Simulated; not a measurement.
# CsB7: from a guess to a relaxed structure

Aim: relax a trial structure of CsB7 and see where it ends.

Program: an electronic-structure code. Level of theory: DFT PBE, scalar-relativistic, plane waves, PAW. These are calculated values, not measurements.

**1. Starting point**

Symmetry: Fm-3m, No. 225, cubic system. The conventional cell has a = 7.411 Å, b = 7.411 Å, c = 7.411 Å, α = 90.00°, β = 90.00°, γ = 90.00°. Around Cs (site symmetry m-3m) lie 12 B at 2.62 Å. B (site symmetry m-3m) is surrounded by 12 B at 2.62 Å. B (site symmetry mmm) is surrounded by 2 Cs at 2.62 Å and 10 B at 2.62 Å.

Structure file:

```cif
data_structure
_symmetry_space_group_name_H-M 'P 1'
_symmetry_Int_Tables_number 1
_cell_length_a 5.2402
_cell_length_b 5.2402
_cell_length_c 5.2402
_cell_angle_alpha 60.000
_cell_angle_beta 60.000
_cell_angle_gamma 60.000
_cell_volume 101.75
loop_
_atom_site_label
_atom_site_type_symbol
_atom_site_fract_x
_atom_site_fract_y
_atom_site_fract_z
_atom_site_occupancy
Cs1 Cs 0.50000 0.50000 0.50000 1
B1 B 0.00000 0.00000 0.00000 1
B2 B 0.00000 0.50000 0.00000 1
B3 B 0.50000 0.00000 0.00000 1
B4 B 0.00000 0.50000 0.50000 1
B5 B 0.50000 0.00000 0.50000 1
B6 B 0.00000 0.00000 0.50000 1
B7 B 0.50000 0.50000 0.00000 1
```

A structure generator made this guess: species swapped into a database cell of LiPt7 (Fm-3m, No. 225), with Cs on the Li sites and B on the Pt sites. Lengths come from tabulated atomic sizes and are only a guess.

**2. The guess as it stands, on a coarse mesh**

The input, input.yaml:

```yaml
crystal:
  lattice:
    - [0.0, 3.70537842, 3.70537842]
    - [3.70537842, 0.0, 3.70537842]
    - [3.70537842, 3.70537842, 0.0]
  atoms:
    - { symbol: Cs, position: [0.5, 0.5, 0.5] }
    - { symbol: B, position: [0.0, 0.0, 0.0] }
    - { symbol: B, position: [0.0, 0.5, 0.0] }
    - { symbol: B, position: [0.5, 0.0, 0.0] }
    - { symbol: B, position: [0.0, 0.5, 0.5] }
    - { symbol: B, position: [0.5, 0.0, 0.5] }
    - { symbol: B, position: [0.0, 0.0, 0.5] }
    - { symbol: B, position: [0.5, 0.5, 0.0] }
basis:
  ecutwfc: 420
kpoints:
  mp_grid: { grid: [4, 4, 4] }
hamiltonian:
  xc: pbe
scf:
  occupations: { method: gaussian, width: 0.1 }
  lower_state_search: "off"
output:
  forces: true
  stress: true
  eigenvalues: true
```

On the command line:

```bash
> dft run input.yaml --threads 1 --pin off --max-ram 2048MiB --backend cpu --events-out ev --progress --plain --runs-dir out
```

Standard output (excerpt; [...] marks lines left out):

```text
Warning: RAYON_NUM_THREADS=1 ignored (pool sized by the plan → 1); use --threads N
[...]
Pseudopotentials: kind: paw
Pseudopotential: Cs, paw, valence charge 9, recommended cutoff 420 eV (normal), Cs.paw
Pseudopotential: B, paw, valence charge 3, recommended cutoff 420 eV (normal), B.paw
Functional definition: PBE
[...]
Crystal: 8 atoms, lattice volume = 101.748 Å³
Basis set: ecut = 420 eV, 1989 PW (Γ), exchange–correlation on 72×72×72 points (8 copies of the dense FFT grid, shifted against one another)
Bands: 23, of which v1, the nominal top of the filled ones, is band 15 counted from 1 (14 counted from 0)
Symmetry: 48 space group operations
Space group: Fm-3m (ITA 225), of the structure as read, at distance tolerance 4.7e-5 Å
k-points: 8 of 64
[...]
SCF iter   1: F=—  HF=-6736.437294 eV  |F-HF|=—  |Δ(HF+E_count)|=         —  Δρ=7.50e-3  dr2=6.22e-2  ethr=1.77e-3  ⟨swp⟩=4.6  Hψ=786  notcnv=0
[...]
SCF iter   6: F=-6736.434550 eV  HF=-6736.434550 eV  |F-HF|=3.16e-9  |Δ(HF+E_count)|=   7.66e-7  Δρ=3.37e-6  dr2=6.14e-9  ethr=3.33e-10  ⟨swp⟩=7.1  Hψ=763  notcnv=0
[...]
SCF converged after 6 iterations
Free energy (F): -6736.434550 eV
[...]
E sigma→0 (E₀):  -6736.427008 eV
Entropy (-TS):   -0.015083 eV (-1.885 meV/atom)
Fermi energy:    7.863693 eV
[...]
--- Forces (eV/Å), atoms counted from 1 ---
  atom   1  Cs     0.00000000    -0.00000000     0.00000000
  atom   2  B     -0.00000000     0.00000000     0.00000000
  atom   3  B      0.00000000    -0.00000000     0.00000000
  atom   4  B      0.00000000     0.00000000     0.00000000
  atom   5  B      0.00000000    -0.00000000     0.00000000
  atom   6  B      0.00000000    -0.00000000    -0.00000000
  atom   7  B     -0.00000000     0.00000000    -0.00000000
  atom   8  B      0.00000000    -0.00000000    -0.00000000
[...]
--- Stress (GPa, compression-positive) ---
       -4.483494      -0.000000       0.000000
       -0.000000      -4.483494       0.000000
       -0.000000       0.000000      -4.483494
  P = ⅓ Tr σ = -4.4835 GPa (-44.835 kbar)
--- Band table (eV; the first three rows and the last of 8) ---
  k-point 0: bands = ["-14.0805", "-2.4303", "-2.3112", "-2.3112", "-2.3112", "2.2215", "2.2215", "2.2215", "3.1359", "4.0074", "4.0074", "4.0074", "4.7799", "4.9074", "4.9074", "9.0755", "9.0755", "9.0755", "10.3624", "10.3624", "10.3624", "13.2545"]
[...]
```

Run time: 1.5 s. Hardware: 1 thread of Arm Neoverse V1, shared host; peak memory 0.33 GiB.

From the probe: pressure -4.5 GPa, largest force 0.00 eV/Å, gap on this mesh none (metal). A cheap, loose relaxation comes first.

**3. Rough relaxation on the coarse mesh**

Changes to input.yaml since step 2:

```diff
@@ -27 +27,6 @@
   eigenvalues: true
+relax:
+  adjacent_minimum: "off"
+  f_tol: 0.04
+  max_steps: 70
+  cell: { stress_tol: 0.4 }
```

On the command line:

```bash
> dft run input.yaml --threads 1 --pin off --max-ram 2048MiB --backend cpu --events-out ev --progress --plain --runs-dir out
```

Standard output:

```text
Warning: RAYON_NUM_THREADS=1 ignored (pool sized by the plan → 1); use --threads N
Engine: dft, aarch64-unknown-linux-gnu
Pseudopotentials: kind: paw
Pseudopotential: Cs, paw, valence charge 9, recommended cutoff 420 eV (normal), Cs.paw
Pseudopotential: B, paw, valence charge 3, recommended cutoff 420 eV (normal), B.paw
Functional definition: PBE
  parameter kappa = 0.804
  parameter beta = 0.06672455060314922
  exchange = pbe_x(kappa = kappa, mu = beta*pi^2/3)
  correlation = pbe_c(beta = beta)
Crystal: 8 atoms, lattice volume = 101.748 Å³
Basis set: ecut = 420 eV, 1989 PW (Γ), exchange–correlation on 72×72×72 points (8 copies of the dense FFT grid, shifted against one another)
Bands: 23, of which v1, the nominal top of the filled ones, is band 15 counted from 1 (14 counted from 0)
Symmetry: 48 space group operations
Space group: Fm-3m (ITA 225), of the structure as read, at distance tolerance 4.7e-5 Å
k-points: 8 of 64
Non-local potential: Cs, projectors of the file, l = 0: 3, l = 1: 2, l = 2: 2, l = 3: 2
Non-local potential: B, projectors of the file, l = 0: 2, l = 1: 2, l = 2: 1
PAW form: soft (Blöchl's): semilocal exchange-correlation on the pseudo side does not see the compensation charge
PAW one-centre angular grid: Cs, 194 points (default); XC on 64 Gauss nodes
PAW one-centre angular grid: B, 110 points (default); XC on 64 Gauss nodes
Initial density: superposition of atomic densities (neutral atoms: chi_scale 0, normalization atom), corrected by the library's trained network
Initial wavefunctions: pseudopotential atomic-orbital guess
Functional: x = pbe(κ = 0.804, μ = 0.2195149727645171), c = pbe(β = 0.06672455060314922)
SCF iter   1: F=—  HF=-6736.437294 eV  |F-HF|=—  |Δ(HF+E_count)|=         —  Δρ=7.50e-3  dr2=6.22e-2  ethr=1.77e-3  ⟨swp⟩=4.6  Hψ=786  notcnv=0
preconditioner: auto → none  [insulator: Δε(μ)=0.203 eV  Ē_g=7.142 eV  σ=0.100 eV  W_gap=0.81  n_scr=14 (ndim 8)  ℏωp=19.5 eV  f_vac=0.000  D(μ)=3.10/eV (n_scr^D=14)  ε∞_Penn≈8.4]
SCF iter   2: F=—  HF=-6736.431407 eV  |F-HF|=—  |Δ(HF+E_count)|=   5.89e-3  Δρ=2.92e-3  dr2=6.12e-3  ethr=2.07e-4  ⟨swp⟩=2.1  Hψ=353  notcnv=0  defer=1
SCF iter   3: F=—  HF=-6736.434348 eV  |F-HF|=—  |Δ(HF+E_count)|=   2.94e-3  Δρ=6.75e-4  dr2=6.11e-4  ethr=2.04e-5  ⟨swp⟩=2.5  Hψ=289  notcnv=0  defer=1
SCF iter   4: F=—  HF=-6736.434498 eV  |F-HF|=—  |Δ(HF+E_count)|=   1.50e-4  Δρ=2.34e-4  dr2=4.19e-5  ethr=2.04e-6  ⟨swp⟩=2.0  Hψ=235  notcnv=0  defer=1
SCF iter   5: F=—  HF=-6736.434549 eV  |F-HF|=—  |Δ(HF+E_count)|=   5.08e-5  Δρ=3.91e-5  dr2=9.96e-7  ethr=1.40e-7  ⟨swp⟩=2.4  Hψ=240  notcnv=0  defer=1
SCF iter   6: F=-6736.434550 eV  HF=-6736.434550 eV  |F-HF|=3.00e-9  |Δ(HF+E_count)|=   7.67e-7  Δρ=3.38e-6  dr2=6.35e-9  ethr=3.33e-10  ⟨swp⟩=8.0  Hψ=802  notcnv=0
SCF 1 converged in 6 iterations: F = -6736.434550 eV  dr2 = 6.35e-9
relax step   1: F+E_penalty+E_count = -6736.43454963 eV  Δ(F+E_penalty+E_count) = +0.000e0 eV  max|allowed force component| = 1.055e-29 eV/Å  Δτ_max = 0.0000 Å  P = -4.483 GPa  Ω = 101.748 Å³  (6 SCF iters, dr2 threshold 1.00e-7 eV, accepted)
Crystal: 8 atoms, lattice volume = 92.446 Å³
Basis set: ecut = 420 eV, 1807 PW (Γ), exchange–correlation on 72×72×72 points (8 copies of the dense FFT grid, shifted against one another)
Initial density: handed on by an earlier stage of this run
Initial wavefunctions: those handed on with the density
iter 1 solved again at ethr=2.94e-4 eV; its pass at ethr=3.10e-3 eV (dr2=8.81e-2 eV) is discarded
SCF iter   1: F=—  HF=-6736.658681 eV  |F-HF|=—  |Δ(HF+E_count)|=         —  Δρ=7.12e-3  dr2=8.80e-2  ethr=2.94e-4  ⟨swp⟩=1.1  Hψ=1188  notcnv=0
preconditioner: auto → none  [insulator: Δε(μ)=0.137 eV  Ē_g=7.533 eV  σ=0.100 eV  W_gap=0.63  n_scr=14 (ndim 8)  ℏωp=20.4 eV  f_vac=0.000  D(μ)=5.39/eV (n_scr^D=58)  ε∞_Penn≈8.4]
SCF iter   2: F=—  HF=-6736.631945 eV  |F-HF|=—  |Δ(HF+E_count)|=   2.67e-2  Δρ=2.46e-3  dr2=8.14e-3  ethr=2.93e-4  ⟨swp⟩=2.9  Hψ=334  notcnv=0
SCF iter   3: F=—  HF=-6736.629401 eV  |F-HF|=—  |Δ(HF+E_count)|=   2.54e-3  Δρ=5.27e-4  dr2=3.54e-4  ethr=2.71e-5  ⟨swp⟩=2.5  Hψ=295  notcnv=0
SCF iter   4: F=—  HF=-6736.629333 eV  |F-HF|=—  |Δ(HF+E_count)|=   6.73e-5  Δρ=1.80e-4  dr2=3.96e-5  ethr=1.18e-6  ⟨swp⟩=2.0  Hψ=258  notcnv=0
iter 5 did not close the SCF: its close was put off for the readings that it lacked (scf_convergence_deferred on its scf_iter line)
SCF iter   5: F=-6736.629326 eV  HF=-6736.629326 eV  |F-HF|=1.18e-7  |Δ(HF+E_count)|=   7.15e-6  Δρ=2.61e-5  dr2=2.83e-7  ethr=1.32e-7  ⟨swp⟩=2.1  Hψ=250  notcnv=0
SCF iter   6: F=-6736.629326 eV  HF=-6736.629326 eV  |F-HF|=1.39e-9  |Δ(HF+E_count)|=   1.37e-7  Δρ=3.12e-6  dr2=4.04e-9  ethr=9.44e-10  ⟨swp⟩=3.0  Hψ=735  notcnv=0
the search or the solves at the SCF's close seem to have found levels that the self-consistency loop had missed (the run counts 1). By its estimate they hold under 1e-12 electrons; where the run keeps them, the occupations were computed again with them
SCF 2 converged in 6 iterations: F = -6736.629326 eV  dr2 = 4.04e-9
relax step   2: F+E_penalty+E_count = -6736.62932617 eV  Δ(F+E_penalty+E_count) = -1.948e-1 eV  max|allowed force component| = 3.583e-30 eV/Å  Δτ_max = 0.0000 Å  P = -2.159 GPa  Ω = 92.446 Å³  energy of the carried Pulay correction = +4.943e-3 eV  (6 SCF iters, dr2 threshold 8.00e-7 eV, accepted)
Crystal: 8 atoms, lattice volume = 85.220 Å³
Basis set: ecut = 420 eV, 1687 PW (Γ), exchange–correlation on 72×72×72 points (8 copies of the dense FFT grid, shifted against one another)
iter 1 solved again at ethr=2.49e-4 eV; its pass at ethr=3.10e-3 eV (dr2=7.46e-2 eV) is discarded
SCF iter   1: F=—  HF=-6736.656939 eV  |F-HF|=—  |Δ(HF+E_count)|=         —  Δρ=6.44e-3  dr2=7.07e-2  ethr=2.49e-4  ⟨swp⟩=1.0  Hψ=1170  notcnv=0
preconditioner: auto → none  [insulator: Δε(μ)=0.182 eV  Ē_g=7.962 eV  σ=0.100 eV  W_gap=0.76  n_scr=14 (ndim 8)  ℏωp=21.3 eV  f_vac=0.000  D(μ)=4.04/eV (n_scr^D=26)  ε∞_Penn≈8.1]
SCF iter   2: F=—  HF=-6736.634933 eV  |F-HF|=—  |Δ(HF+E_count)|=   2.20e-2  Δρ=2.10e-3  dr2=6.10e-3  ethr=2.36e-4  ⟨swp⟩=2.8  Hψ=337  notcnv=0
SCF iter   3: F=—  HF=-6736.632727 eV  |F-HF|=—  |Δ(HF+E_count)|=   2.21e-3  Δρ=3.36e-4  dr2=6.63e-5  ethr=2.03e-5  ⟨swp⟩=2.2  Hψ=289  notcnv=0
SCF iter   4: F=—  HF=-6736.632703 eV  |F-HF|=—  |Δ(HF+E_count)|=   2.35e-5  Δρ=5.79e-5  dr2=6.96e-6  ethr=2.21e-7  ⟨swp⟩=2.0  Hψ=302  notcnv=0
iter 5 did not close the SCF: its close was put off for the readings that it lacked (scf_convergence_deferred on its scf_iter line)
SCF iter   5: F=-6736.632702 eV  HF=-6736.632702 eV  |F-HF|=4.35e-8  |Δ(HF+E_count)|=   1.46e-6  Δρ=1.50e-5  dr2=1.46e-7  ethr=2.32e-8  ⟨swp⟩=2.0  Hψ=253  notcnv=0
SCF iter   6: F=-6736.632702 eV  HF=-6736.632702 eV  |F-HF|=1.05e-9  |Δ(HF+E_count)|=   1.50e-8  Δρ=2.63e-6  dr2=2.41e-9  ethr=4.88e-10  ⟨swp⟩=2.0  Hψ=550  notcnv=0
SCF 3 converged in 6 iterations: F = -6736.632702 eV  dr2 = 2.41e-9
relax step   3: F+E_penalty+E_count = -6736.63270185 eV  Δ(F+E_penalty+E_count) = -3.376e-3 eV  max|allowed force component| = 3.267e-29 eV/Å  Δτ_max = 0.0000 Å  P = +2.712 GPa  Ω = 85.220 Å³  energy of the carried Pulay correction = +9.124e-3 eV  (6 SCF iters, dr2 threshold 8.00e-7 eV, rejected (line search))
Crystal: 8 atoms, lattice volume = 88.784 Å³
iter 1 solved again at ethr=6.54e-5 eV; its pass at ethr=3.10e-3 eV (dr2=1.96e-2 eV) is discarded
SCF iter   1: F=—  HF=-6736.666010 eV  |F-HF|=—  |Δ(HF+E_count)|=         —  Δρ=3.36e-3  dr2=2.07e-2  ethr=6.54e-5  ⟨swp⟩=1.0  Hψ=1101  notcnv=0
preconditioner: auto → Kerker (q_TF=auto, 2.277 Å⁻¹)  [metal: Δε(μ)=0.109 eV  Ē_g=7.783 eV  σ=0.100 eV  W_gap=0.47  n_scr=14 (ndim 8)  ℏωp=20.9 eV  f_vac=0.000  D(μ)=3.90/eV (n_scr^D=26)]
SCF iter   2: F=—  HF=-6736.660721 eV  |F-HF|=—  |Δ(HF+E_count)|=   5.29e-3  Δρ=1.58e-3  dr2=4.98e-3  ethr=6.54e-5  ⟨swp⟩=1.6  Hψ=242  notcnv=0
SCF iter   3: F=—  HF=-6736.658897 eV  |F-HF|=—  |Δ(HF+E_count)|=   1.82e-3  Δρ=2.33e-4  dr2=4.94e-5  ethr=1.66e-5  ⟨swp⟩=2.2  Hψ=290  notcnv=0
SCF iter   4: F=—  HF=-6736.658879 eV  |F-HF|=—  |Δ(HF+E_count)|=   1.81e-5  Δρ=5.36e-5  dr2=2.16e-6  ethr=1.65e-7  ⟨swp⟩=2.1  Hψ=297  notcnv=0
SCF iter   5: F=—  HF=-6736.658886 eV  |F-HF|=—  |Δ(HF+E_count)|=   6.99e-6  Δρ=1.32e-5  dr2=8.70e-8  ethr=7.20e-9  ⟨swp⟩=2.5  Hψ=285  notcnv=0
SCF iter   6: F=-6736.658886 eV  HF=-6736.658886 eV  |F-HF|=3.96e-10  |Δ(HF+E_count)|=   1.53e-8  Δρ=1.54e-6  dr2=1.75e-9  ethr=1.71e-11  ⟨swp⟩=5.6  Hψ=793  notcnv=0
SCF 4 converged in 6 iterations: F = -6736.658886 eV  dr2 = 1.75e-9
relax step   4: F+E_penalty+E_count = -6736.65888633 eV  Δ(F+E_penalty+E_count) = -2.956e-2 eV  max|allowed force component| = 1.987e-29 eV/Å  Δτ_max = 0.0000 Å  P = -0.064 GPa  Ω = 88.784 Å³  energy of the carried Pulay correction = +7.022e-3 eV  (6 SCF iters, accepted)
Initial wavefunctions: pseudopotential atomic-orbital guess (no wavefunctions were taken with the density)
iter 1 solved again at ethr=1.94e-7 eV; its pass at ethr=3.10e-3 eV (dr2=5.82e-5 eV) is discarded
SCF iter   1: F=—  HF=-6736.653750 eV  |F-HF|=—  |Δ(HF+E_count)|=         —  Δρ=1.35e-4  dr2=1.61e-6  ethr=1.94e-7  ⟨swp⟩=3.0  Hψ=1281  notcnv=0
preconditioner: auto → Kerker (q_TF=auto, 2.277 Å⁻¹)  [metal: Δε(μ)=0.143 eV  Ē_g=7.776 eV  σ=0.100 eV  W_gap=0.50  n_scr=14 (ndim 8)  ℏωp=20.9 eV  f_vac=0.000  D(μ)=4.04/eV (n_scr^D=26)]
SCF iter   2: F=—  HF=-6736.653769 eV  |F-HF|=—  |Δ(HF+E_count)|=   1.90e-5  Δρ=7.26e-5  dr2=4.57e-7  ethr=5.36e-9  ⟨swp⟩=2.9  Hψ=303  notcnv=0
SCF iter   3: F=-6736.653774 eV  HF=-6736.653774 eV  |F-HF|=2.59e-9  |Δ(HF+E_count)|=   5.02e-6  Δρ=3.49e-6  dr2=4.75e-9  ethr=1.71e-11  ⟨swp⟩=4.8  Hψ=887  notcnv=0
SCF 5 converged in 3 iterations: F = -6736.653774 eV  dr2 = 4.75e-9
relax step   5: F+E_penalty+E_count = -6736.65377380 eV  Δ(F+E_penalty+E_count) = +5.113e-3 eV  max|allowed force component| = 2.374e-29 eV/Å  Δτ_max = 0.0000 Å  P = -0.118 GPa  Ω = 88.784 Å³  stress off target by 1.18e-1 GPa  SCF on the basis re-selected at this cell (its energy is not comparable with the rows above)  (3 SCF iters)
basis re-selected at this cell: Δ(F+E_penalty+E_count) = +5.113e-3 eV, ΔP = -0.054 GPa vs the last step (what re-selecting the basis moved, of the pressure what is left beyond the Pulay correction that the steps carried, after the strain that the cell walked since its last selection, with what the two solves' SCF thresholds leave and, on support functions, any second-order correction that the steps lacked; it is no measure of the basis error at this ecutwfc). This SCF's stress stands 1.18e-1 GPa from its target on what of the cell is left free (relax.cell.stress_tol is 4.00e-1 GPa) and its largest allowed force component is 2.37e-29 eV/Å (relax.f_tol is 4.00e-2 eV/Å): within both
SCF converged after 3 iterations
Free energy (F): -6736.653774 eV
Harris-Foulkes:  -6736.653774 eV  (|F-HF|=2.59e-9)
Internal energy: -6736.633581 eV  (E = F + TS)
E sigma→0 (E₀):  -6736.643677 eV
Entropy (-TS):   -0.020193 eV (-2.524 meV/atom)
Fermi energy:    9.746209 eV
--- Per-component energies (eV) ---
  E_band       = 80.279737
  E_kinetic    = 419.722978
  E_local      = -169.849643  (includes V_loc(G=0)·N_el)
  E_nonlocal   = 132.150405
  E_hartree    = 55.103317
  E_xc         = -383.908058
  E_vxc        = -374.430772  (∫ρ·V_xc dr)
  E_paw        = -5615.180635  (= ΣΔE_a)
  E_vpaw       = -37.519865  (= ΣTr[D̂ρ^β])
  E_aug_tail   = -0.000007  (compensation charges beyond the density's cutoff)
  E_ewald      = -1174.671937
  E_smearing   = -0.020193  (= −TS)
  E_closure    = -0.000000  (closes the sum)
  Σ components = -6736.653774   (vs F -6736.653774, Δ=0.00e0)
--- Forces (eV/Å), atoms counted from 1 ---
  atom   1  Cs    -0.00000000     0.00000000    -0.00000000
  atom   2  B      0.00000000    -0.00000000    -0.00000000
  atom   3  B     -0.00000000    -0.00000000     0.00000000
  atom   4  B     -0.00000000     0.00000000     0.00000000
  atom   5  B     -0.00000000     0.00000000     0.00000000
  atom   6  B     -0.00000000     0.00000000     0.00000000
  atom   7  B     -0.00000000    -0.00000000    -0.00000000
  atom   8  B     -0.00000000     0.00000000    -0.00000000
  max |Σ_I F_I| component: 4.57e-29 eV/Å
--- Stress (GPa, compression-positive) ---
       -0.118414       0.000000       0.000000
        0.000000      -0.118414      -0.000000
        0.000000      -0.000000      -0.118414
  P = ⅓ Tr σ = -0.1184 GPa (-1.184 kbar)
--- Band table (eV; the first three rows and the last of 8) ---
  k-point 0: bands = ["-12.9870", "-1.4287", "-1.4287", "-1.4287", "-1.3619", "3.6462", "3.6462", "3.6462", "4.0673", "5.0483", "5.0483", "5.0483", "6.6626", "6.6626", "6.7001", "11.2535", "11.2535", "11.2535", "12.1535", "12.1535", "12.1535", "15.8223", "15.8223"]
  k-point 1: bands = ["-12.9496", "-2.8213", "-1.5007", "-1.5007", "0.1430", "2.5315", "3.5375", "3.5375", "4.0543", "4.9676", "4.9676", "6.8629", "8.4350", "8.4350", "8.6502", "9.1659", "9.9834", "9.9834", "11.9061", "11.9061", "12.4910", "14.1102", "14.8369"]
  k-point 2: bands = ["-12.9113", "-3.3617", "-1.5651", "-1.5651", "0.3378", "2.7173", "3.1394", "3.1394", "4.7105", "6.2257", "6.6860", "6.6860", "7.1423", "7.1423", "10.1483", "10.8713", "11.5914", "11.5914", "11.8652", "11.8652", "12.5833", "12.5956", "12.6308"]
  k-point 7: bands = ["-12.8872", "-2.6741", "-2.6741", "-2.2303", "1.3685", "2.7348", "2.8644", "2.8644", "5.8095", "5.8095", "7.2597", "7.3454", "8.7193", "8.8973", "9.4987", "9.4987", "10.5991", "10.8573", "10.8573", "11.4040", "12.7200", "12.8720", "13.0315"]
--- Relaxed structure (4 steps of the walk, 3 accepted, 1 SCFs on fresh bases) ---
  F+E_penalty+E_count = -6736.65377380 eV   max|allowed force component| = 2.374e-29 eV/Å   (the final SCF, on the basis selected at the relaxed cell)
  cell:  # Å, volume = 88.7843 Å³
    - [-4.251450303636722e-34, 3.5408051746034825, 3.5408051746034825]
    - [3.5408051746034825, 2.213301490478486e-34, 3.5408051746034825]
    - [3.5408051746034825, 3.5408051746034825, -3.1846075205597454e-36]
  atoms:
    - { symbol: Cs, position: [0.5000000000000001, 0.5000000000000001, 0.5000000000000001] }
    - { symbol: B, position: [5.380390861656173e-35, -6.547834161826853e-35, -5.329632457300927e-35] }
    - { symbol: B, position: [0.0, 0.5000000000000001, 0.0] }
    - { symbol: B, position: [0.5000000000000001, 0.0, 0.0] }
    - { symbol: B, position: [0.0, 0.5000000000000001, 0.5000000000000002] }
    - { symbol: B, position: [0.5000000000000001, 0.0, 0.5000000000000002] }
    - { symbol: B, position: [-6.4783722166454225e-37, -6.4783722166454225e-37, 0.5000000000000001] }
    - { symbol: B, position: [0.5000000000000001, 0.5000000000000001, 0.0] }
```

Run time: 7.8 s. Hardware: 1 thread of Arm Neoverse V1, shared host; peak memory 0.34 GiB.

Step by step:

| step | energy from step 1 (eV/cell) | largest force component (eV/Å) | pressure (GPa) | volume (Å³) |
| --- | --- | --- | --- | --- |
| 1 | 0.0000 | 0.0000 | -4.48 | 101.75 |
| 2 | -0.1948 | 0.0000 | -2.16 | 92.45 |
| 3 | -0.1982 | 0.0000 | 2.71 | 85.22 |
| 4 | -0.2243 | 0.0000 | -0.06 | 88.78 |
| 5 | -0.2192 | 0.0000 | -0.12 | 88.78 |

Step 1 is the start. Step 5 repeats the geometry before it on a plane-wave basis chosen anew for that cell, so its energy need not be comparable with the rows above. Step 3 was tried and not accepted. The walk judges its steps with a correction for the finite basis (Pulay term) that this column leaves out, so accepted steps can climb here and lower ones be refused.

Lengths and angles in the start's conventional setting:

|  | before | after | change |
| --- | --- | --- | --- |
| a (Å) | 7.411 | 7.082 | -4.4 % |
| b (Å) | 7.411 | 7.082 | -4.4 % |
| c (Å) | 7.411 | 7.082 | -4.4 % |
| volume (Å³/atom) | 12.72 | 11.10 | -12.7 % |
| shortest distance (Å) | 2.620 | 2.504 | -4.4 % |
| space group (0.01 Å) | Fm-3m | Fm-3m | same |

Forces and stress were held to the start's 48 operations: a distortion of lower symmetry was not tested.

(Part 1 of 2 ends here.)
